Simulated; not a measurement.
# Se: what changed settings do

The task: vary one input for Se at random, run each variation, and where one fails, undo its changes one group at a time.

Computed with an electronic-structure code (DFT PBE, scalar-relativistic, plane waves, PAW for the reference; the trials change it, as their inputs show, unless a step's input says otherwise).

10 further runs of the same task are left out: 4 that didn't finish, 6 set aside as unsound or not needed.

## 1. The structure to begin with

It takes space group Im-3m (No. 229, cubic). The conventional cell has a = 3.407 Å, b = 3.407 Å, c = 3.407 Å, α = 90.00°, β = 90.00°, γ = 90.00°. Se (site symmetry m-3m) has 8 Se at 2.95 Å as nearest neighbours.

Coordinates:

```xyz
1
Lattice="-1.7034 1.7034 1.7034 1.7034 -1.7034 1.7034 1.7034 1.7034 -1.7034" Properties=species:S:1:pos:R:3 pbc="T T T"
Se    0.0000    0.0000    0.0000
```

Source of the structure: the Materials Project (structure only). It is taken as it stands there.

## 2. The reference input

The input, input.yaml:

```yaml
crystal:
  lattice:
    - [-1.7034486149, 1.7034486149, 1.7034486149]
    - [1.7034486149, -1.7034486149, 1.7034486149]
    - [1.7034486149, 1.7034486149, -1.7034486149]
  atoms:
    - { symbol: Se, position: [0.0, 0.0, 0.0] }
basis:
  ecutwfc: 420
kpoints:
  mp_grid: { grid: [10, 10, 10] }
hamiltonian:
  xc: pbe
scf:
  occupations: { method: gaussian, width: 0.1 }
output:
  forces: true
  stress: true
  eigenvalues: true
```

Its results, from an earlier run: -5468.4545 eV/atom at zero smearing, pressure 2.01 GPa, largest force 0.000 eV/Å, no gap on the mesh, in 6 SCF cycles and 1.7 s.

These settings were drawn at random to show what each does; none of the numbers is a converged property of the crystal. Energies are extrapolated to zero smearing. Many trials also carry a cap on SCF cycles, which stays when other changes are undone.

## 3. Trial 1

The input, input.yaml:

```yaml
crystal:
  lattice:
    - [-1.8000712955, 1.8000712955, 1.8000712955]
    - [1.8000712955, -1.8000712955, 1.8000712955]
    - [1.8000712955, 1.8000712955, -1.8000712955]
  atoms:
    - { symbol: Se, position: [0.0, 0.0, 0.0] }
basis: {}
kpoints:
  mp_grid: { grid: [4, 4, 4] }
hamiltonian:
  xc: pbesol
scf:
  occupations: { method: gaussian, width: 0.19 }
  lower_state_search: "off"
  n_extra_bands: 2
  max_iter: 40
output:
  forces: true
  stress: true
  eigenvalues: true
relax:
  adjacent_minimum: "off"
  f_tol: 0.02
  max_steps: 5
```

Run with:

```bash
$ dft run input.yaml --threads 1 --pin off --max-ram 1331MiB --backend cpu --events-out ev --progress --plain --runs-dir out
```

The log of the run, shortened:

```text
Warning: output.stress: scf.convergence.dr2_threshold = 1e-7 eV (the SCF's general default) is looser than the 1e-10 eV advised for a printed stress (1e-10 eV for each atom of the cell: 1). What an SCF threshold leaves in a stress goes as its square root, and in the free energy as the [...]
Warning: RAYON_NUM_THREADS=1 ignored (pool sized by the plan → 1); use --threads N
[...]
scf.n_extra_bands = 2 over 8 filled bands (N_el = 16.0): the run solves 10 bands
[...]
Pseudopotentials: kind: paw
Pseudopotential: Se, paw, valence charge 16, recommended cutoff 420 eV (normal), Se.paw
Functional definition: PBEsol
[...]
Crystal: 1 atoms, lattice volume = 23.331 Å³
Basis set: ecut = 420 eV, 459 PW (Γ), exchange–correlation on 48×48×48 points (8 copies of the dense FFT grid, shifted against one another)
Bands: 10, of which v1, the nominal top of the filled ones, is band 8 counted from 1 (7 counted from 0)
Symmetry: 48 space group operations
Space group: Im-3m (ITA 229), of the structure as read, at distance tolerance 2.9e-5 Å
k-points: 8 of 64
[...]
SCF iter   1: F=—  HF=-5423.858675 eV  |F-HF|=—  |Δ(HF+E_count)|=         —  Δρ=2.72e-3  dr2=1.88e-3  ethr=1.77e-3  ⟨swp⟩=4.9  Hψ=445  notcnv=0
[...]
SCF iter   6: F=-5423.858272 eV  HF=-5423.858272 eV  |F-HF|=2.82e-11  |Δ(HF+E_count)|=  8.56e-10  Δρ=4.50e-7  dr2=3.51e-11  ethr=9.64e-12  ⟨swp⟩=1.2  Hψ=265  notcnv=0
[...]
relax step   1: F+E_penalty+E_count = -5423.85827177 eV  Δ(F+E_penalty+E_count) = +0.000e0 eV  max|allowed force component| = 0.000e0 eV/Å  Δτ_max = 0.0000 Å  (6 SCF iters, accepted)
SCF converged after 6 iterations
Free energy (F): -5423.858272 eV
[...]
E sigma→0 (E₀):  -5423.854246 eV
Entropy (-TS):   -0.008051 eV (-8.051 meV/atom)
Fermi energy:    8.296333 eV
[...]
--- Forces (eV/Å), atoms counted from 1 ---
  atom   1  Se     0.00000000     0.00000000    -0.00000000
[...]
--- Stress (GPa, compression-positive) ---
      -12.565060       0.000000       0.000000
        0.000000     -12.565060       0.000000
        0.000000       0.000000     -12.565060
  P = ⅓ Tr σ = -12.5651 GPa (-125.651 kbar)
--- Band table (eV; the first three rows and the last of 8) ---
  k-point 0: bands = ["-39.6044", "-39.6044", "-39.6044", "-39.6007", "-39.6007", "-6.3050", "11.0427", "11.0427", "11.0427", "18.0496"]
[...]
--- Relaxed structure (1 steps of the walk, 1 accepted, 0 SCFs on fresh bases) ---
  F+E_penalty+E_count = -5423.85827177 eV   max|allowed force component| = 0.000e0 eV/Å
  atoms:
    - { symbol: Se, position: [0.0, 0.0, 0.0] }
```

Run time: 1.1 s. Hardware: 1 thread of an x86-64 CPU, shared host; peak memory 0.28 GiB.

The relaxation ends after 1 steps and 6 SCF iterations, 0.00 meV per atom under its start, at 23.33 Å³/atom: pressure -12.57 GPa, no gap on the mesh.

## 4. Trial 2

Edit input.yaml of step 2 so:

```diff
@@ -8,5 +8,5 @@
 basis:
-  ecutwfc: 420
+  ecutrho_ratio: 3
 kpoints:
-  mp_grid: { grid: [10, 10, 10] }
+  mp_grid: { kspacing: 1.4 }
 hamiltonian:
@@ -14,3 +14,3 @@
 scf:
-  occupations: { method: gaussian, width: 0.1 }
+  occupations: { method: tetrahedron }
 output:
@@ -19 +19,4 @@
   eigenvalues: true
+magnetization:
+  spin_polarized: true
+  initial_magnetization: 5.0
```

Run with:

```bash
$ dft run input.yaml --threads 1 --pin off --max-ram 1331MiB --backend cpu --events-out ev --progress --plain --runs-dir out
```

The log of the run, shortened:

```text
Warning: output.forces, output.stress, relax.cell or npt_langevin: where a Kohn–Sham band that disperses or a degenerate level is filled in part under the method tetrahedron, the forces or the stress that this run publishes need not agree with its energy (scf.occupations.method in the [...]
Warning: basis.ecutrho_ratio = 3 (ecutrho = 1260 eV) is below the records' recommended 1680 eV
settings of this run that can trade accuracy for cost: basis.ecutrho_ratio < 4. Do not mix this run's numbers with those of runs without the same settings; the input reference describes each key
Warning: RAYON_NUM_THREADS=1 ignored (pool sized by the plan → 1); use --threads N
band count auto-derived: 18 (N_el = 16.0; filled up to band 8; 15 by the electrons, moments and atoms)
[...]
Pseudopotentials: kind: paw
Pseudopotential: Se, paw, valence charge 16, recommended cutoff 420 eV (normal), Se.paw
Functional definition: PBE
[...]
Crystal: 1 atoms, lattice volume = 19.772 Å³
Basis set: ecut = 420 eV, 381 PW (Γ), exchange–correlation on 36×36×36 points (8 copies of the dense FFT grid, shifted against one another)
Bands: 18, of which v1, the nominal top of the filled ones, is band 8 counted from 1 (7 counted from 0)
[...]
WARN: the starting moments were not kept: the SCF closed with an absolute magnetisation of 3.4e-6 μB, where they sum to 5 μB in size (1 site). That is at most 0.1 of that sum. Measured as dr2_m measures the in/out step, that magnetisation stands 3.7e-12 eV from none, at or under the [...]
SCF converged after 17 iterations
Magnetization: -0.0000 μB (8.0000 up, 8.0000 down)
Absolute magnetization: 0.0000 μB (∫|ρ↑−ρ↓|, with the PAW one-centre terms)
Spin contamination: 0.0000 ħ² per cell (⟨S²⟩ above its minimum at these occupations)
Per-site moments (μB) at R_I (Å): [(-2.9441532860090216e-6, 1.2170645639994726)]
Free energy (F): -5467.624144 eV
[...]
E sigma→0 (E₀):  -5467.624144 eV
Entropy (-TS):   -0.163097 eV (-163.097 meV/atom)
Fermi energy:    12.758455 eV
[...]
--- Forces (eV/Å), atoms counted from 1 ---
  atom   1  Se    -0.00000000    -0.00000000     0.00000000
[...]
--- Stress (GPa, compression-positive) ---
       24.127469      -0.000000      -0.000000
       -0.000000      24.127469      -0.000000
        0.000000      -0.000000      24.127469
  P = ⅓ Tr σ = 24.1275 GPa (241.275 kbar)
--- Band table (eV; the first three rows and the last of 6) ---
  k-point 0 ↑: bands = ["-36.0850", "-36.0850", "-36.0850", "-36.0792", "-36.0792", "-4.4487", "15.0522", "15.0522", "15.0522", "23.5683", "24.3518", "24.3518", "24.3518", "27.5449", "27.5449", "29.0494", "29.0494", "29.0494"]
[...]
settings of this run that can trade accuracy for cost: basis.ecutrho_ratio < 4. Do not mix this run's numbers with those of runs without the same settings; the input reference describes each key
```

Run time: 1.3 s. Hardware: 1 thread of an x86-64 CPU, shared host; peak memory 0.26 GiB.

The run converges in 17 SCF iterations on 3 irreducible k-points: energy 830 meV per atom above the reference, pressure 24.13 GPa, no gap on the mesh, cell moment 0.00 μB. It warns that the density cutoff lies under the recommended one; that the starting moments were lost; that the state wasn't tested for a lower one; that forces and stress under tetrahedra may miss the energy's slope.

## 5. Trial 3

Edit input.yaml of step 2 so:

```diff
@@ -7,2 +7,3 @@
     - { symbol: Se, position: [0.0, 0.0, 0.0] }
+  symmetry: { space_group: 225 }
 basis:
@@ -13,4 +14,6 @@
   xc: pbe
+  hubbard: { sites: [{ species: Se, l: p, u_eff: 6.2 }] }
 scf:
   occupations: { method: gaussian, width: 0.1 }
+  max_iter: 54
 output:
```

Run with:

```bash
$ dft run input.yaml --threads 1 --pin off --max-ram 1331MiB --backend cpu --events-out ev --progress --plain --runs-dir out
```

The log of the run:

```text
Error: YAML parse error: error: line 8 column 15: unknown field `space_group`, expected one of detect, time_reversal, analysis, tolerance, snap_tolerance, spin_inversion_symmetry
  --> <input>:8:15
   |
 6 |   atoms:
 7 |     - { symbol: Se, position: [0.0, 0.0, 0.0] }
 8 |   symmetry: { space_group: 225 }
   |               ^ unknown field `space_group`, expected one of detect, time_reversal, analysis, tolerance, snap_tolerance, spin_inversion_symmetry
 9 | basis:
10 |   ecutwfc: 420
   |
```

Run time: 0.03 s. Hardware: 1 thread, shared host; peak memory 0.05 GiB.

The program refuses the input.

## 6. Trial 3, with the symmetry keys set back

Edit input.yaml of step 5 so:

```diff
@@ -7,3 +7,2 @@
     - { symbol: Se, position: [0.0, 0.0, 0.0] }
-  symmetry: { space_group: 225 }
 basis:
```

Run with:

```bash
$ dft run input.yaml --threads 1 --pin off --max-ram 1331MiB --backend cpu --events-out ev --progress --plain --runs-dir out
```

The log of the run, shortened:

```text
Warning: RAYON_NUM_THREADS=1 ignored (pool sized by the plan → 1); use --threads N
Se: projections on atomic orbitals take those of the free atom [Ar] 3d10 4s2 4p4, of charge +0.00 (hamiltonian.pseudopotentials.projection_atoms); the dataset's partial waves leave at most 2.3e-6 of an orbital's norm unspanned inside its sphere
[...]
Pseudopotentials: kind: paw
Pseudopotential: Se, paw, valence charge 16, recommended cutoff 420 eV (normal), Se.paw
Functional definition: PBE
[...]
Crystal: 1 atoms, lattice volume = 19.772 Å³
Basis set: ecut = 420 eV, 381 PW (Γ), exchange–correlation on 40×40×40 points (8 copies of the dense FFT grid, shifted against one another)
Bands: 12, of which v1, the nominal top of the filled ones, is band 8 counted from 1 (7 counted from 0)
Symmetry: 48 space group operations
Space group: Im-3m (ITA 229), of the structure as read, at distance tolerance 2.7e-5 Å
k-points: 47 of 1000
[...]
SCF iter   1: F=—  HF=-5464.301042 eV  |F-HF|=—  |Δ(HF+E_count)|=         —  Δρ=9.64e-3  dr2=1.24e-2  ethr=7.43e-5  ⟨swp⟩=1.0  Hψ=4223  notcnv=0
[...]
SCF iter   5: F=-5464.303045 eV  HF=-5464.303045 eV  |F-HF|=9.32e-8  |Δ(HF+E_count)|=   9.82e-8  Δρ=2.65e-5  dr2=5.95e-8  ethr=6.25e-10  ⟨swp⟩=3.2  Hψ=2473  notcnv=0
[...]
SCF converged after 5 iterations
Free energy (F): -5464.303045 eV
[...]
E sigma→0 (E₀):  -5464.299211 eV
Entropy (-TS):   -0.007668 eV (-7.668 meV/atom)
Fermi energy:    10.588980 eV
[...]
--- Forces (eV/Å), atoms counted from 1 ---
  atom   1  Se     0.00000000     0.00000000    -0.00000000
[...]
--- Stress (GPa, compression-positive) ---
        2.205514      -0.000000       0.000000
       -0.000000       2.205514      -0.000000
       -0.000000      -0.000000       2.205514
  P = ⅓ Tr σ = 2.2055 GPa (22.055 kbar)
--- Band table (eV; the first three rows and the last of 47) ---
  k-point 0: bands = ["-36.7776", "-36.7776", "-36.7776", "-36.7687", "-36.7687", "-4.6969", "13.7624", "13.7624", "13.7624", "23.1889", "24.2415", "24.2415"]
[...]
Occupation matrices written to <dir>
```

Run time: 2.9 s. Hardware: 1 thread of an x86-64 CPU, shared host; peak memory 0.28 GiB.

The run converges in 5 SCF iterations on 47 irreducible k-points: pressure 2.21 GPa, no gap on the mesh. It warns that the count of filled bands differs between k-points. Under a U the state reached may not be the lowest.

[end of part 1 of 2]
